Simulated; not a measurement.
**CHGe (quartet): wB97M-V, B2PLYP over vertical spin and charge gaps, def2-QZVPP**

How well do these functionals follow the top wave-function level for CHGe (quartet) over vertical spin and charge gaps?

Computed with an electronic-structure code, Gaussian basis. Level: def2-QZVPP, all electrons in the functionals, frozen cores in the correlation of double hybrids and RPA.

To be run: wB97M-V, B2PLYP, at charge 0, quartet; charge 0, doublet; charge 0, sextet; charge 1, triplet; charge 1, quintet.

10 further runs of the same task are left out: 10 set aside as unsound or not needed. Runs told in other sessions of the task aren't counted.

## 1. What is computed

The geometry is a PBE0/def2-TZVP stationary point (not a proven minimum). No spin-orbit coupling is included. The filled d shell of Ge may be among the frozen orbitals whatever the setting's name suggests.

3 atoms, charge 0, spin multiplicity 4.

Atoms are counted from 1 here; the program's logs count them from 0.

Bond lengths: Ge1–C2 1.947 Å, Ge1–H3 1.603 Å. Angles: C2–Ge1–H3 96.1°.

No dispersion term is added; wB97M-V holds VV10 nonlocal correlation.

The geometry shown and the zero of energy belong to the point charge 0, quartet. The yardstick, RCCSD(T), and other wave-function levels (R restricted, U unrestricted, valence and pair active spaces) come from earlier runs.

## 2. wB97M-V, charge 0, quartet

in.yaml

```yaml
crystal:
  periodic: [false, false, false]
  atoms:
    - {symbol: Ge, position_ang: [0.000000, -0.030607, 0.269863]}
    - {symbol: C, position_ang: [0.000000, 0.054648, -1.674902]}
    - {symbol: H, position_ang: [0.000000, 1.554553, 0.509831]}
basis:
  gaussian: {orbitals: "def2-QZVPP.json"}
magnetization: {spin_polarized: true, initial_magnetization: 3}
hamiltonian: {xc: {name: wB97M-V}}
output: {orbitals: {seedname: orbitals}}
```

On the command line:

```console
dft run in.yaml --threads 1 --pin off --events-out ev --progress --plain --max-ram 2393MiB
```

Log:

```text
Functional definition: wB97M-V
  name "wB97M-V"
  cite "Mardirossian & Head-Gordon, J. Chem. Phys. 144, 214110 (2016) doi:10.1063/1.4952647"
  cite "Becke, J. Chem. Phys. 107, 8554 (1997) doi:10.1063/1.475007"
  cite "Vydrov & Van Voorhis, J. Chem. Phys. 133, 244103 (2010) doi:10.1063/1.3521275"
  # Of w^i u^j: cxij and so on, Table III.
  parameter omega = 0.3/bohr
  parameter cx = 0.15
  parameter cx01 = 1.007
  parameter cx10 = 0.259
  parameter css00 = 0.443
  parameter css04 = -1.437
  parameter css10 = -4.535
  parameter css20 = -3.390
  parameter css43 = 4.278
  parameter cos00 = 1.000
  parameter cos10 = 1.358
  parameter cos20 = 2.924
  parameter cos21 = -8.812
  parameter cos60 = -1.390
  parameter cos61 = 9.142
  parameter b = 6.0
  parameter c = 0.01
  gx(w, u) = 1 - cx + cx01*u + cx10*w
  gss(w, u) = css00 + css04*u^4 + css10*w + css20*w^2 + css43*w^4*u^3
  gos(w, u) = cos00 + cos10*w + (cos20 + cos21*u)*w^2 + (cos60 + cos61*u)*w^6
  exchange = spin_sum(e_x_unif_sr(omega)*gx(b97_w, b97_u_x)) + cx*exact_x_sr(omega) + exact_x_lr(omega)
  correlation = spin_sum(e_c_pw_mod_same_spin*gss(b97_w, b97_u_same))
      + integral(e_c_pw_mod_opposite_spin*gos(b97_w_opposite, b97_u_opposite)) + vv10(b, c)
769 factors; their error is unknown
147 factors; integrals over basis functions are off by at most 4.4e-5 eV
mean field evaluation 1: about -57561.0297 eV, gradient 1.8e1 eV
mean field evaluation 2: about -57560.9462 eV, gradient 2.1e1 eV
mean field evaluation 4: about -57562.7922 eV, gradient 1.4e0 eV
mean field evaluation 8: about -57562.8561 eV, gradient 9.7e-2 eV
mean field evaluation 16: about -57562.9401 eV, gradient 3.7e-4 eV
mean field -57562.94010695 eV, -2115.3990313681 hartree, gradient 1.4e-5 eV, S^2 3.759283; 1 other end points of the search recorded, 0 dependent functions left out
reference -57562.94014646 eV, -2115.3990328203 hartree; 21, 18 occupied and 155, 158 virtual orbitals, 769 factors
Total energy: -57562.94014646 eV, -2115.3990328203 hartree
```

It took 16 s on 1 thread of Arm Neoverse V2, shared host; peak memory 0.45 GiB.

From the report: ⟨S²⟩ of the determinant 3.759 (pure quartet: 3.75).

## 3. wB97M-V, charge 0, doublet

in.yaml: that of step 2 with these lines changed.

```diff
@@ -8,3 +8,3 @@
   gaussian: {orbitals: "def2-QZVPP.json"}
-magnetization: {spin_polarized: true, initial_magnetization: 3}
+magnetization: {spin_polarized: true, initial_magnetization: 1}
 hamiltonian: {xc: {name: wB97M-V}}
```

Launched as before.

Log:

```text
Functional definition: wB97M-V
  name "wB97M-V"
  cite "Mardirossian & Head-Gordon, J. Chem. Phys. 144, 214110 (2016) doi:10.1063/1.4952647"
  cite "Becke, J. Chem. Phys. 107, 8554 (1997) doi:10.1063/1.475007"
  cite "Vydrov & Van Voorhis, J. Chem. Phys. 133, 244103 (2010) doi:10.1063/1.3521275"
  # Of w^i u^j: cxij and so on, Table III.
  parameter omega = 0.3/bohr
  parameter cx = 0.15
  parameter cx01 = 1.007
  parameter cx10 = 0.259
  parameter css00 = 0.443
  parameter css04 = -1.437
  parameter css10 = -4.535
  parameter css20 = -3.390
  parameter css43 = 4.278
  parameter cos00 = 1.000
  parameter cos10 = 1.358
  parameter cos20 = 2.924
  parameter cos21 = -8.812
  parameter cos60 = -1.390
  parameter cos61 = 9.142
  parameter b = 6.0
  parameter c = 0.01
  gx(w, u) = 1 - cx + cx01*u + cx10*w
  gss(w, u) = css00 + css04*u^4 + css10*w + css20*w^2 + css43*w^4*u^3
  gos(w, u) = cos00 + cos10*w + (cos20 + cos21*u)*w^2 + (cos60 + cos61*u)*w^6
  exchange = spin_sum(e_x_unif_sr(omega)*gx(b97_w, b97_u_x)) + cx*exact_x_sr(omega) + exact_x_lr(omega)
  correlation = spin_sum(e_c_pw_mod_same_spin*gss(b97_w, b97_u_same))
      + integral(e_c_pw_mod_opposite_spin*gos(b97_w_opposite, b97_u_opposite)) + vv10(b, c)
769 factors; their error is unknown
147 factors; integrals over basis functions are off by at most 4.4e-5 eV
mean field evaluation 1: about -57560.5019 eV, gradient 2.0e1 eV
mean field evaluation 2: about -57557.1701 eV, gradient 3.2e1 eV
mean field evaluation 4: about -57562.6413 eV, gradient 1.1e0 eV
mean field evaluation 8: about -57562.6869 eV, gradient 1.4e-1 eV
mean field evaluation 16: about -57562.7721 eV, gradient 1.8e-2 eV
mean field evaluation 32: about -57562.8003 eV, gradient 5.0e-1 eV
mean field -57563.04611404 eV, -2115.4029270569 hartree, gradient 5.8e-6 eV, S^2 0.834859; 5 other end points of the search recorded, 0 dependent functions left out
reference -57563.04615340 eV, -2115.4029285032 hartree; 20, 19 occupied and 156, 157 virtual orbitals, 769 factors
Total energy: -57563.04615340 eV, -2115.4029285032 hartree
```

Run time: 75 s. Hardware: 1 thread of Arm Neoverse V2, shared host; peak memory 0.63 GiB.

From the report: ⟨S²⟩ of the determinant 0.835 (pure doublet: 0.75).

From charge 0, quartet: -10.2 kJ/mol.

## 4. wB97M-V, charge 0, sextet

in.yaml: that of step 3 with these lines changed.

```diff
@@ -8,3 +8,3 @@
   gaussian: {orbitals: "def2-QZVPP.json"}
-magnetization: {spin_polarized: true, initial_magnetization: 1}
+magnetization: {spin_polarized: true, initial_magnetization: 5}
 hamiltonian: {xc: {name: wB97M-V}}
```

The command is unchanged.

Log:

```text
Functional definition: wB97M-V
  name "wB97M-V"
  cite "Mardirossian & Head-Gordon, J. Chem. Phys. 144, 214110 (2016) doi:10.1063/1.4952647"
  cite "Becke, J. Chem. Phys. 107, 8554 (1997) doi:10.1063/1.475007"
  cite "Vydrov & Van Voorhis, J. Chem. Phys. 133, 244103 (2010) doi:10.1063/1.3521275"
  # Of w^i u^j: cxij and so on, Table III.
  parameter omega = 0.3/bohr
  parameter cx = 0.15
  parameter cx01 = 1.007
  parameter cx10 = 0.259
  parameter css00 = 0.443
  parameter css04 = -1.437
  parameter css10 = -4.535
  parameter css20 = -3.390
  parameter css43 = 4.278
  parameter cos00 = 1.000
  parameter cos10 = 1.358
  parameter cos20 = 2.924
  parameter cos21 = -8.812
  parameter cos60 = -1.390
  parameter cos61 = 9.142
  parameter b = 6.0
  parameter c = 0.01
  gx(w, u) = 1 - cx + cx01*u + cx10*w
  gss(w, u) = css00 + css04*u^4 + css10*w + css20*w^2 + css43*w^4*u^3
  gos(w, u) = cos00 + cos10*w + (cos20 + cos21*u)*w^2 + (cos60 + cos61*u)*w^6
  exchange = spin_sum(e_x_unif_sr(omega)*gx(b97_w, b97_u_x)) + cx*exact_x_sr(omega) + exact_x_lr(omega)
  correlation = spin_sum(e_c_pw_mod_same_spin*gss(b97_w, b97_u_same))
      + integral(e_c_pw_mod_opposite_spin*gos(b97_w_opposite, b97_u_opposite)) + vv10(b, c)
769 factors; their error is unknown
147 factors; integrals over basis functions are off by at most 4.4e-5 eV
mean field evaluation 1: about -57558.4700 eV, gradient 1.6e1 eV
mean field evaluation 2: about -57559.2166 eV, gradient 1.4e1 eV
mean field evaluation 4: about -57559.8004 eV, gradient 9.8e-1 eV
mean field evaluation 8: about -57559.9073 eV, gradient 2.2e-1 eV
mean field evaluation 16: about -57559.9076 eV, gradient 1.2e-4 eV
mean field -57559.90759136 eV, -2115.2875884758 hartree, gradient 3.4e-5 eV, S^2 8.755459; 0 other end points of the search recorded, 0 dependent functions left out
reference -57559.90762922 eV, -2115.2875898673 hartree; 22, 17 occupied and 154, 159 virtual orbitals, 769 factors
Total energy: -57559.90762922 eV, -2115.2875898673 hartree
```

It took 14 s on 1 thread of Arm Neoverse V2, shared host; peak memory 0.45 GiB.

From the report: ⟨S²⟩ of the determinant 8.755 (pure sextet: 8.75).

From charge 0, quartet: +292.6 kJ/mol.

## 5. wB97M-V, charge 1, triplet

in.yaml: that of step 4 with these lines changed.

```diff
@@ -8,3 +8,4 @@
   gaussian: {orbitals: "def2-QZVPP.json"}
-magnetization: {spin_polarized: true, initial_magnetization: 5}
+total_charge: 1
+magnetization: {spin_polarized: true, initial_magnetization: 2}
 hamiltonian: {xc: {name: wB97M-V}}
```

Same command.

Log:

```text
Functional definition: wB97M-V
  name "wB97M-V"
  cite "Mardirossian & Head-Gordon, J. Chem. Phys. 144, 214110 (2016) doi:10.1063/1.4952647"
  cite "Becke, J. Chem. Phys. 107, 8554 (1997) doi:10.1063/1.475007"
  cite "Vydrov & Van Voorhis, J. Chem. Phys. 133, 244103 (2010) doi:10.1063/1.3521275"
  # Of w^i u^j: cxij and so on, Table III.
  parameter omega = 0.3/bohr
  parameter cx = 0.15
  parameter cx01 = 1.007
  parameter cx10 = 0.259
  parameter css00 = 0.443
  parameter css04 = -1.437
  parameter css10 = -4.535
  parameter css20 = -3.390
  parameter css43 = 4.278
  parameter cos00 = 1.000
  parameter cos10 = 1.358
  parameter cos20 = 2.924
  parameter cos21 = -8.812
  parameter cos60 = -1.390
  parameter cos61 = 9.142
  parameter b = 6.0
  parameter c = 0.01
  gx(w, u) = 1 - cx + cx01*u + cx10*w
  gss(w, u) = css00 + css04*u^4 + css10*w + css20*w^2 + css43*w^4*u^3
  gos(w, u) = cos00 + cos10*w + (cos20 + cos21*u)*w^2 + (cos60 + cos61*u)*w^6
  exchange = spin_sum(e_x_unif_sr(omega)*gx(b97_w, b97_u_x)) + cx*exact_x_sr(omega) + exact_x_lr(omega)
  correlation = spin_sum(e_c_pw_mod_same_spin*gss(b97_w, b97_u_same))
      + integral(e_c_pw_mod_opposite_spin*gos(b97_w_opposite, b97_u_opposite)) + vv10(b, c)
769 factors; their error is unknown
147 factors; integrals over basis functions are off by at most 4.4e-5 eV
mean field evaluation 1: about -57548.2834 eV, gradient 3.2e1 eV
mean field evaluation 2: about -57542.5000 eV, gradient 4.4e1 eV
mean field evaluation 4: about -57554.0629 eV, gradient 3.2e0 eV
mean field evaluation 8: about -57554.1838 eV, gradient 1.8e-1 eV
mean field evaluation 16: about -57554.2712 eV, gradient 2.7e-2 eV
mean field evaluation 32: about -57554.2714 eV, gradient 4.6e-5 eV
mean field -57554.27142062 eV, -2115.0804630213 hartree, gradient 3.0e-5 eV, S^2 2.041407; 3 other end points of the search recorded, 0 dependent functions left out
reference -57554.27146520 eV, -2115.0804646597 hartree; 20, 18 occupied and 156, 158 virtual orbitals, 769 factors
Total energy: -57554.27146520 eV, -2115.0804646597 hartree
```

Wall time 43 s (1 thread of Arm Neoverse V2, shared host); peak memory 0.61 GiB.

From the report: ⟨S²⟩ of the determinant 2.041 (pure triplet: 2.00).

From charge 0, quartet: +836.4 kJ/mol.

## 6. wB97M-V, charge 1, quintet

in.yaml: that of step 5 with these lines changed.

```diff
@@ -9,3 +9,3 @@
 total_charge: 1
-magnetization: {spin_polarized: true, initial_magnetization: 2}
+magnetization: {spin_polarized: true, initial_magnetization: 4}
 hamiltonian: {xc: {name: wB97M-V}}
```

Launched as before.

Log:

```text
Functional definition: wB97M-V
  name "wB97M-V"
  cite "Mardirossian & Head-Gordon, J. Chem. Phys. 144, 214110 (2016) doi:10.1063/1.4952647"
  cite "Becke, J. Chem. Phys. 107, 8554 (1997) doi:10.1063/1.475007"
  cite "Vydrov & Van Voorhis, J. Chem. Phys. 133, 244103 (2010) doi:10.1063/1.3521275"
  # Of w^i u^j: cxij and so on, Table III.
  parameter omega = 0.3/bohr
  parameter cx = 0.15
  parameter cx01 = 1.007
  parameter cx10 = 0.259
  parameter css00 = 0.443
  parameter css04 = -1.437
  parameter css10 = -4.535
  parameter css20 = -3.390
  parameter css43 = 4.278
  parameter cos00 = 1.000
  parameter cos10 = 1.358
  parameter cos20 = 2.924
  parameter cos21 = -8.812
  parameter cos60 = -1.390
  parameter cos61 = 9.142
  parameter b = 6.0
  parameter c = 0.01
  gx(w, u) = 1 - cx + cx01*u + cx10*w
  gss(w, u) = css00 + css04*u^4 + css10*w + css20*w^2 + css43*w^4*u^3
  gos(w, u) = cos00 + cos10*w + (cos20 + cos21*u)*w^2 + (cos60 + cos61*u)*w^6
  exchange = spin_sum(e_x_unif_sr(omega)*gx(b97_w, b97_u_x)) + cx*exact_x_sr(omega) + exact_x_lr(omega)
  correlation = spin_sum(e_c_pw_mod_same_spin*gss(b97_w, b97_u_same))
      + integral(e_c_pw_mod_opposite_spin*gos(b97_w_opposite, b97_u_opposite)) + vv10(b, c)
769 factors; their error is unknown
147 factors; integrals over basis functions are off by at most 4.4e-5 eV
mean field evaluation 1: about -57548.8422 eV, gradient 2.6e1 eV
mean field evaluation 2: about -57549.5726 eV, gradient 2.5e1 eV
mean field evaluation 4: about -57552.7720 eV, gradient 2.0e0 eV
mean field evaluation 8: about -57552.7972 eV, gradient 1.3e-1 eV
mean field evaluation 16: about -57552.8799 eV, gradient 1.4e-3 eV
mean field -57552.87991132 eV, -2115.0293259980 hartree, gradient 3.6e-5 eV, S^2 6.007717; 0 other end points of the search recorded, 0 dependent functions left out
reference -57552.87995441 eV, -2115.0293275813 hartree; 21, 17 occupied and 155, 159 virtual orbitals, 769 factors
Total energy: -57552.87995441 eV, -2115.0293275813 hartree
```

Wall time 15 s (1 thread of Arm Neoverse V2, shared host); peak memory 0.45 GiB.

From the report: ⟨S²⟩ of the determinant 6.008 (pure quintet: 6.00).

From charge 0, quartet: +970.7 kJ/mol.

[end of part 1 of 2]
